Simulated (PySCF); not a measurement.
# CH₂Br₂: electronic structure in real space

For CH₂Br₂, the scripts below analyse its density (charges, bond critical points, surface potential), see where an electron leaves and enters and measure its response to a uniform field.

Computed with PySCF 2.14.0. Level: levels as typed in each script, gas phase, geometry from GFN2-xTB.

## 1. Starting geometry

SMILES `BrCBr`, 5 atoms, charge 0, spin multiplicity 1.

Bond lengths: Br1–C2 1.939 Å, C2–Br3 1.939 Å, C2–H4 1.088 Å, C2–H5 1.088 Å. Angles: Br1–C2–Br3 112.3°, Br1–C2–H4 108.2°, Br1–C2–H5 108.2°, Br3–C2–H4 108.2°, Br3–C2–H5 108.2°, H4–C2–H5 111.8°.

Coordinates:

```xyz
5

Br    1.61059    0.12639    0.00000
C     0.00004   -0.95351    0.00000
Br   -1.61060    0.12639    0.00000
H    -0.00009   -1.56302    0.90082
H     0.00009   -1.56302   -0.90082
```

## 2. Density, bond paths and surface potential (wB97X/def2-tzvp)

input.py reads:

```python
import numpy as np
from pyscf import gto, scf, dft
from pyscf.scf import atom_ks, atom_hf
from scipy.linalg import block_diag

def solve(mol, dm0=None, hcore=None):
    mf = (dft.UKS if mol.spin else dft.RKS)(mol, xc='wb97x')
    mf.grids.level = 3
    mf = mf.density_fit(auxbasis='def2-universal-jkfit')
    mf.conv_tol, mf.max_cycle = 1e-8, 80
    if hcore is not None:
        mf.get_hcore = lambda *args: hcore
    mf.kernel(dm0)
    if not mf.converged:
        mf = mf.newton().run(mf.mo_coeff, mf.mo_occ, max_cycle=30)
    assert mf.converged, 'SCF not converged'
    return mf

mol = gto.M(atom='''
Br     1.61059     0.12639     0.00000
C      0.00004    -0.95351     0.00000
Br    -1.61060     0.12639     0.00000
H     -0.00009    -1.56302     0.90082
H      0.00009    -1.56302    -0.90082
''', basis='def2-tzvp', charge=0, spin=0, verbose=4)
mf = solve(mol)
mf.analyze()
# spherically averaged free atoms, for the promolecule
atm = atom_ks.get_atm_nrks(mol, xc='wb97x')
pro = block_diag(*[(atm[a[0]][2] * atm[a[0]][3]) @ atm[a[0]][2].T for a in mol._atom])
np.savez('result.npz', e=mf.e_tot, c=mf.mo_coeff, occ=mf.mo_occ, eps=mf.mo_energy, pro=pro, dip=mf.dip_moment(verbose=0), s2=mf.spin_square()[0])
```

Run with:

```console
$ OMP_NUM_THREADS=1 python input.py
```

## 4. Removing and adding an electron (wB97X/def2-tzvp)

input.py: that of step 2 with these lines changed.

```diff
@@ -26,3 +26,12 @@
 mf = solve(mol)
-mf.analyze()
+out = dict(e0=mf.e_tot, dm0=mf.make_rdm1(), c=mf.mo_coeff, occ=mf.mo_occ, eps=mf.mo_energy)
+for name, dq, spin in [('cation', 1, 1)]:
+    ion = mol.copy().set(charge=mol.charge + dq, spin=spin).build()
+    mi = solve(ion)
+    if spin and dq > 0 and mol.nao < 130:
+        c, _, stable, _ = mi.stability(return_status=True)
+        if not stable:
+            mi = solve(ion, mi.make_rdm1(c, mi.mo_occ))
+    print(name, 'vertical energy change / eV', (mi.e_tot - mf.e_tot) * 27.211386)
+    out.update({'e_' + name: mi.e_tot, 'dm_' + name: mi.make_rdm1(), 's2_' + name: mi.spin_square()[0], 'eps_' + name: mi.mo_energy, 'occ_' + name: mi.mo_occ})
 # spherically averaged free atoms, for the promolecule
@@ -30,2 +39,2 @@
 pro = block_diag(*[(atm[a[0]][2] * atm[a[0]][3]) @ atm[a[0]][2].T for a in mol._atom])
-np.savez('result.npz', e=mf.e_tot, c=mf.mo_coeff, occ=mf.mo_occ, eps=mf.mo_energy, pro=pro, dip=mf.dip_moment(verbose=0), s2=mf.spin_square()[0])
+np.savez('result.npz', pro=pro, **out)
```

## 6. Response to an electric field (wB97X/def2-tzvp)

input.py reads:

```python
import numpy as np
from pyscf import gto, scf, dft
from pyscf.scf import atom_ks, atom_hf
from scipy.linalg import block_diag

def solve(mol, dm0=None, hcore=None):
    mf = (dft.UKS if mol.spin else dft.RKS)(mol, xc='wb97x')
    mf.grids.level = 3
    mf = mf.density_fit(auxbasis='def2-universal-jkfit')
    mf.conv_tol, mf.max_cycle = 1e-8, 80
    if hcore is not None:
        mf.get_hcore = lambda *args: hcore
    mf.kernel(dm0)
    if not mf.converged:
        mf = mf.newton().run(mf.mo_coeff, mf.mo_occ, max_cycle=30)
    assert mf.converged, 'SCF not converged'
    return mf

mol = gto.M(atom='''
Br     1.61059     0.12639     0.00000
C      0.00004    -0.95351     0.00000
Br    -1.61060     0.12639     0.00000
H     -0.00009    -1.56302     0.90082
H      0.00009    -1.56302    -0.90082
''', basis='def2-tzvp', charge=0, spin=0, verbose=4)
field = np.array([0.004, 0.0, 0.0])  # atomic units
mol.set_common_orig(mol.atom_charges() @ mol.atom_coords() / mol.atom_charges().sum())
mf = solve(mol)
out = dict(dm0=mf.make_rdm1(), d0=mf.dip_moment(unit='AU'), e0=mf.e_tot)
for name, sign in (('p', 1), ('m', -1)):
    h = mf.get_hcore() + sign * np.einsum('x,xij->ij', field, mol.intor('int1e_r'))
    mi = solve(mol, mf.make_rdm1(), h)
    out.update({'dm' + name: mi.make_rdm1(), 'd' + name: mi.dip_moment(unit='AU'), 'e' + name: mi.e_tot})
# spherically averaged free atoms, for the promolecule
atm = atom_ks.get_atm_nrks(mol, xc='wb97x')
pro = block_diag(*[(atm[a[0]][2] * atm[a[0]][3]) @ atm[a[0]][2].T for a in mol._atom])
np.savez('result.npz', pro=pro, **out)
```

(Steps that only read results are left out.)

Before running it: what results should come out? Wanted: dipole moment; HOMO, LUMO; vertical ionisation energy; polarisability along the field.

As calculated:

```
                                        quantity            value
                 dipole moment (wB97X/def2-tzvp)           1.57 D
                    HOMO, LUMO (wB97X/def2-tzvp)  -10.46, 1.18 eV
    vertical ionisation energy (wB97X/def2-tzvp)         10.81 eV
polarisability along the field (wB97X/def2-tzvp)       69.1 bohr³
```

At wB97X/def2-tzvp: The highest Hirshfeld charge is on H4 and H5 (+0.06 e), the lowest on C2 (−0.06 e). A measured dipole moment of CH2Br2 is 1.43 D (NIST CCCBDB Release 22 (SRD 101), experimental dipoles); the calculated 1.57 D misses it by +0.14 D. The geometry is from GFN2-xTB, and vibration is left out. The ionisation energy from two SCF runs, 10.81 eV, lies 0.3 eV above −ε(HOMO) = 10.46 eV of the same level, wB97X/def2-tzvp. All values hold at the given geometry, in the gas phase.

**Sources of the measured values.**

NIST CCCBDB Release 22 (SRD 101), experimental dipoles reports, for the gas of CH2Br2: dipole moment 1.43 D.

Run times: 3 timed runs behind this (inputs of 5 atoms) needed 17 to 48 s of wall time each, on one thread of Arm Neoverse V1. The hosts were shared, so the times are rough.
